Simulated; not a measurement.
**CH7NSi2: a spread of methods and bases**

Aim: run CH7NSi2 under a spread of inputs, and see what each costs and gives.

Program: an electronic-structure code, Gaussian basis. Level of theory: the settings change from run to run. These are calculated values, not measurements.

### Step 1. The molecule

The structure was relaxed beforehand with PBE0-D4 in a triple-zeta def2 set.

SMILES `N=C([SiH3])[SiH3]`, 11 atoms, charge 0, spin multiplicity 1.

Atoms are counted from 1 here; the program's logs count them from 0.

Bond lengths: N1–C2 1.279 Å, N1–H5 1.026 Å, C2–Si3 1.900 Å, C2–Si4 1.898 Å, Si3–H6 1.488 Å, Si3–H7 1.487 Å, Si3–H8 1.487 Å, Si4–H9 1.488 Å, Si4–H10 1.481 Å, Si4–H11 1.488 Å. Angles: C2–N1–H5 111.9°, N1–C2–Si3 122.6°, N1–C2–Si4 116.2°, Si3–C2–Si4 121.2°, C2–Si3–H6 107.3°, C2–Si3–H7 110.4°, C2–Si3–H8 110.4°, H6–Si3–H7 110.2°, H6–Si3–H8 110.2°, H7–Si3–H8 108.4°, C2–Si4–H9 108.8°, C2–Si4–H10 110.2°, C2–Si4–H11 108.8°, H9–Si4–H10 110.7°, H9–Si4–H11 107.6°, H10–Si4–H11 110.7°.

Coordinates:

```xyz
11
charge 0, multiplicity 1
N    -0.3191    1.6779   -0.6272
C    -0.1102    0.4871   -0.2107
Si    0.9757    0.1057    1.3010
Si   -0.9509   -0.9030   -1.1914
H     0.1648    2.3752   -0.0508
H     1.4720    1.4060    1.8287
H     2.1191   -0.7609    0.9111
H     0.1843   -0.6028    2.3412
H    -1.8328   -1.6723   -0.2718
H    -1.7323   -0.3349   -2.3144
H     0.0949   -1.8347   -1.6950
```

### Step 2. r2SCAN50/cc-pVTZ

Options: atoms shaken by 0.08 Å, a grid of angular degree 47, D3(BJ) with three-body dispersion.

Contents of in.yaml:

```yaml
crystal:
  periodic: [false, false, false]
  atoms:
    - {symbol: N, position_ang: [-0.272101, 1.699161, -0.677547]}
    - {symbol: C, position_ang: [-0.066872, 0.582484, -0.183547]}
    - {symbol: Si, position_ang: [0.922542, 0.022480, 1.342788]}
    - {symbol: Si, position_ang: [-0.921662, -0.993129, -1.309211]}
    - {symbol: H, position_ang: [0.154912, 2.291958, -0.162994]}
    - {symbol: H, position_ang: [1.480813, 1.286386, 1.837911]}
    - {symbol: H, position_ang: [2.225881, -0.872359, 0.914629]}
    - {symbol: H, position_ang: [0.089757, -0.656992, 2.323581]}
    - {symbol: H, position_ang: [-1.763039, -1.712062, -0.157498]}
    - {symbol: H, position_ang: [-1.737678, -0.309813, -2.414878]}
    - {symbol: H, position_ang: [0.094259, -1.763534, -1.509973]}
basis:
  gaussian: {orbitals: cc-pVTZ, final_grid: {core_spheres: 20, valence_spheres: 16, degree: 47}}
hamiltonian: {xc: {name: r2SCAN50}, dispersion: d3bjatm}
```

Command:

```console
dft run in.yaml --threads 2 --pin off --events-out ev --progress --plain --max-ram 4352MiB
```

The program printed:

```text
Functional definition: r2SCAN50
  name "r2SCAN50"
  cite "Bursch, Neugebauer, Ehlert & Grimme, J. Chem. Phys. 156, 134105 (2022) doi:10.1063/5.0086040"
  cite "Furness, Kaplan, Ning, Perdew & Sun, J. Phys. Chem. Lett. 11, 8208 (2020) doi:10.1021/acs.jpclett.0c02405"
  cite "Furness, Kaplan, Ning, Perdew & Sun, J. Phys. Chem. Lett. 11, 9248 (2020) doi:10.1021/acs.jpclett.0c03077"
  parent r2scan
  parameter a = 0.5
  parameter k0 = 0.174
  parameter k1 = 0.065
  parameter a1 = 4.9479
  exchange = (1 - a)*r2scan_x(k0 = k0, k1 = k1, a1 = a1) + a*exact_x
  correlation = r2scan_c
1442 factors; their error is unknown
mean field evaluation 1: about -18386.6673 eV, gradient 4.2e1 eV
mean field evaluation 2: about -18385.7683 eV, gradient 4.6e1 eV
mean field evaluation 4: about -18390.4747 eV, gradient 3.4e0 eV
mean field evaluation 8: about -18390.5002 eV, gradient 3.0e-2 eV
mean field evaluation 16: about -18390.6772 eV, gradient 2.5e-5 eV
mean field -18390.67723128 eV, -675.8449226007 hartree, gradient 2.5e-5 eV, S^2 0.000000; 0 other end points of the search recorded, 0 dependent functions left out
reference -18390.67723943 eV, -675.8449229003 hartree; 24, 24 occupied and 202, 202 virtual orbitals, 1442 factors
Total energy: -18390.77301256 eV, -675.8484424978 hartree
```

It took 9 s on 2 threads of Arm Neoverse V1, shared host.

### Step 3. r2SCANh/STO-3G

This run has atoms shaken by 0.15 Å, density fitting with def2-universal-jkfit, D4 dispersion.

Contents of in.yaml:

```yaml
crystal:
  periodic: [false, false, false]
  atoms:
    - {symbol: N, position_ang: [-0.402046, 1.664387, -0.797510]}
    - {symbol: C, position_ang: [-0.045290, 0.679327, -0.098444]}
    - {symbol: Si, position_ang: [0.909016, 0.171003, 1.258730]}
    - {symbol: Si, position_ang: [-1.120094, -0.638793, -1.165811]}
    - {symbol: H, position_ang: [0.503064, 2.571742, -0.159817]}
    - {symbol: H, position_ang: [1.417357, 1.409331, 1.933460]}
    - {symbol: H, position_ang: [2.104983, -0.939105, 0.951695]}
    - {symbol: H, position_ang: [0.066810, -0.587413, 2.373877]}
    - {symbol: H, position_ang: [-1.530082, -1.740701, -0.358193]}
    - {symbol: H, position_ang: [-1.584626, -0.250421, -2.471318]}
    - {symbol: H, position_ang: [0.139950, -1.710459, -1.518374]}
basis:
  gaussian: {orbitals: STO-3G, fitting: {mean_field: def2-universal-jkfit}}
hamiltonian: {xc: {name: r2SCANh}, dispersion: d4}
output: {forces: true}
```

The command is unchanged.

The program printed (excerpt; [...] marks lines left out):

```text
Functional definition: r2SCANh
  name "r2SCANh"
  cite "Bursch, Neugebauer, Ehlert & Grimme, J. Chem. Phys. 156, 134105 (2022) doi:10.1063/5.0086040"
  cite "Furness, Kaplan, Ning, Perdew & Sun, J. Phys. Chem. Lett. 11, 8208 (2020) doi:10.1021/acs.jpclett.0c02405"
  cite "Furness, Kaplan, Ning, Perdew & Sun, J. Phys. Chem. Lett. 11, 9248 (2020) doi:10.1021/acs.jpclett.0c03077"
  parent r2scan
[...]
534 factors; integrals over basis functions are off by at most 7.5e-3 eV
[...]
mean field -18172.85364314 eV, -667.8400533828 hartree, gradient 1.6e-5 eV, S^2 0.000000; 0 other end points of the search recorded, 0 dependent functions left out
[...]
reference -18172.85364968 eV, -667.8400536230 hartree; 24, 24 occupied and 11, 11 virtual orbitals, 534 factors
Total energy: -18172.92122638 eV, -667.8425370210 hartree
[...]
Atom 1 at    -0.045290     0.679327    -0.098444 Å, force    -4.673402    -6.290055    -3.373485 eV/Å
Atom 2 at     0.909016     0.171003     1.258730 Å, force     3.730160    -3.555659     5.443836 eV/Å
Atom 3 at    -1.120094    -0.638793    -1.165811 Å, force     6.417510    -3.941749     0.828745 eV/Å
Atom 4 at     0.503064     2.571742    -0.159817 Å, force    -3.626825    -1.678233    -2.921048 eV/Å
Atom 5 at     1.417357     1.409331     1.933460 Å, force    -0.118527    -0.971985    -0.681537 eV/Å
Atom 6 at     2.104983    -0.939105     0.951695 Å, force    -2.569642     2.717418     0.326341 eV/Å
Atom 7 at     0.066810    -0.587413     2.373877 Å, force     1.135801     1.429713    -2.218273 eV/Å
Atom 8 at    -1.530082    -1.740701    -0.358193 Å, force    -2.035903     0.166224     0.370347 eV/Å
Atom 9 at    -1.584626    -0.250421    -2.471318 Å, force    -0.697453     0.195398     0.312575 eV/Å
Atom 10 at     0.139950    -1.710459    -1.518374 Å, force    -2.328351     2.856665     0.029946 eV/Å
Dipole moment:    -0.040293    -0.102411     0.200476 e Å
```

It took 1.6 s on 2 threads of Arm Neoverse V1, shared host.

Largest force 10.420 eV/Å, dipole 1.10 D.

### Step 4. PBEsol/6-31++G**

Options: D3(BJ) dispersion.

Contents of in.yaml:

```yaml
crystal:
  periodic: [false, false, false]
  atoms:
    - {symbol: N, position_ang: [-0.319083, 1.677858, -0.627152]}
    - {symbol: C, position_ang: [-0.110188, 0.487058, -0.210671]}
    - {symbol: Si, position_ang: [0.975718, 0.105732, 1.301021]}
    - {symbol: Si, position_ang: [-0.950903, -0.903023, -1.191375]}
    - {symbol: H, position_ang: [0.164802, 2.375225, -0.050801]}
    - {symbol: H, position_ang: [1.471997, 1.405967, 1.828686]}
    - {symbol: H, position_ang: [2.119100, -0.760911, 0.911084]}
    - {symbol: H, position_ang: [0.184264, -0.602819, 2.341218]}
    - {symbol: H, position_ang: [-1.832813, -1.672348, -0.271784]}
    - {symbol: H, position_ang: [-1.732258, -0.334947, -2.314424]}
    - {symbol: H, position_ang: [0.094861, -1.834691, -1.695005]}
basis:
  gaussian: {orbitals: "6-31++G**"}
hamiltonian: {xc: {name: PBEsol}, dispersion: d3bj}
```

Launched as before.

The program printed:

```text
Functional definition: PBEsol
  name "PBEsol"
  cite "Perdew et al., Phys. Rev. Lett. 100, 136406 (2008) doi:10.1103/PhysRevLett.100.136406"
  cite "Perdew, Burke & Ernzerhof, Phys. Rev. Lett. 77, 3865 (1996) doi:10.1103/PhysRevLett.77.3865"
  parent pbesol
  exchange = pbesol_x
  correlation = pbesol_c
1294 factors; their error is unknown
mean field evaluation 1: about -18333.9391 eV, gradient 5.8e1 eV
mean field evaluation 2: about -18258.4691 eV, gradient 1.4e2 eV
mean field evaluation 4: about -18341.1265 eV, gradient 2.5e1 eV
mean field evaluation 8: about -18342.5321 eV, gradient 3.0e-1 eV
mean field evaluation 16: about -18342.4763 eV, gradient 1.4e-4 eV
mean field -18342.47629505 eV, -674.0735708661 hartree, gradient 2.2e-5 eV, S^2 0.000000; 0 other end points of the search recorded, 0 dependent functions left out
reference -18342.47639434 eV, -674.0735745148 hartree; 24, 24 occupied and 102, 102 virtual orbitals, 1294 factors
Total energy: -18342.58392168 eV, -674.0775260719 hartree
```

Run time: 2.1 s. Hardware: 2 threads of Arm Neoverse V1, shared host.

### Step 5. wB97X-V/def2-SVPD

Set apart from the defaults: a grid of angular degree 11.

Edit in.yaml of step 4 so:

```diff
@@ -15,3 +15,3 @@
 basis:
-  gaussian: {orbitals: "6-31++G**"}
-hamiltonian: {xc: {name: PBEsol}, dispersion: d3bj}
+  gaussian: {orbitals: def2-SVPD, final_grid: {core_spheres: 5, valence_spheres: 4, degree: 11}}
+hamiltonian: {xc: {name: wB97X-V}}
```

Same command.

The program printed (excerpt; [...] marks lines left out):

```text
Functional definition: wB97X-V
  name "wB97X-V"
  cite "Mardirossian & Head-Gordon, Phys. Chem. Chem. Phys. 16, 9904 (2014) doi:10.1039/C3CP54374A"
  cite "Becke, J. Chem. Phys. 107, 8554 (1997) doi:10.1063/1.475007"
  cite "Vydrov & Van Voorhis, J. Chem. Phys. 133, 244103 (2010) doi:10.1063/1.3521275"
[...]
      + integral(e_c_pw_opposite_spin*poly(b97_u_opposite, cos0, cos1)) + vv10(b, c)
1266 factors; their error is unknown
582 factors; integrals over basis functions are off by at most 2.5e-6 eV
[...]
mean field -18385.12654764 eV, -675.6409387393 hartree, gradient 2.9e-5 eV, S^2 0.000000; 0 other end points of the search recorded, 0 dependent functions left out
reference -18385.12654590 eV, -675.6409386756 hartree; 24, 24 occupied and 120, 120 virtual orbitals, 1266 factors
Total energy: -18385.12654590 eV, -675.6409386756 hartree
```

It took 5.5 s on 2 threads of Arm Neoverse V1, shared host.

### Step 6. wPBEh/6-31G

This run has density fitting with cc-pVTZ-jkfit, finite nuclei, the search for lower states set to off.

Edit in.yaml of step 5 so:

```diff
@@ -15,3 +15,5 @@
 basis:
-  gaussian: {orbitals: def2-SVPD, final_grid: {core_spheres: 5, valence_spheres: 4, degree: 11}}
-hamiltonian: {xc: {name: wB97X-V}}
+  gaussian: {orbitals: 6-31G, fitting: {mean_field: cc-pVTZ-jkfit}, nuclear_model: gaussian}
+hamiltonian: {xc: {name: wPBEh}}
+scf: {lower_state_search: off}
+output: {forces: true}
```

Launched as before.

The program printed (excerpt; [...] marks lines left out):

```text
Functional definition: wPBEh
  name "wPBEh"
  cite "Heyd, Scuseria & Ernzerhof, J. Chem. Phys. 118, 8207 (2003) doi:10.1063/1.1564060"
  cite "Krukau, Vydrov, Izmaylov & Scuseria, J. Chem. Phys. 125, 224106 (2006) doi:10.1063/1.2404663"
  cite "Heyd & Scuseria, J. Chem. Phys. 120, 7274 (2004) doi:10.1063/1.1668634"
  cite "Ernzerhof & Perdew, J. Chem. Phys. 109, 3313 (1998) doi:10.1063/1.476928"
  cite "Perdew, Burke & Ernzerhof, Phys. Rev. Lett. 77, 3865 (1996) doi:10.1103/PhysRevLett.77.3865"
  parent pbe
[...]
610 factors; integrals over basis functions are off by at most 2.4e-3 eV
610 factors; integrals over basis functions are off by at most 1.8e-7 eV
[...]
mean field -18382.40338694 eV, -675.5408644294 hartree, gradient 5.3e-6 eV, S^2 0.000000; 0 other end points of the search recorded, 0 dependent functions left out
[...]
Atom 2 at     0.975718     0.105732     1.301021 Å, force     0.099121    -0.291610     0.166917 eV/Å
Atom 3 at    -0.950903    -0.903023    -1.191375 Å, force    -0.025349    -0.102624    -0.022310 eV/Å
Atom 4 at     0.164802     2.375225    -0.050801 Å, force     0.056839     0.488820     0.021942 eV/Å
Atom 5 at     1.471997     1.405967     1.828686 Å, force     0.110154     0.273358     0.118623 eV/Å
Atom 6 at     2.119100    -0.760911     0.911084 Å, force     0.259573    -0.165414    -0.047289 eV/Å
Atom 7 at     0.184264    -0.602819     2.341218 Å, force    -0.137188    -0.132952     0.245690 eV/Å
Atom 8 at    -1.832813    -1.672348    -0.271784 Å, force    -0.204830    -0.187921     0.175055 eV/Å
Atom 9 at    -1.732258    -0.334947    -2.314424 Å, force    -0.147768     0.101105    -0.211781 eV/Å
Atom 10 at     0.094861    -1.834691    -1.695005 Å, force     0.205458    -0.222240    -0.127524 eV/Å
Dipole moment:     0.201637    -0.097476     0.283709 e Å
Checks for a lower state left out: stability, starts, cluster_reference, orbital_swaps, neighbouring_geometries, increment
```

It took 1 s on 2 threads of Arm Neoverse V1, shared host.

Largest force 0.913 eV/Å, dipole 1.74 D.

[end of part 1 of 2]
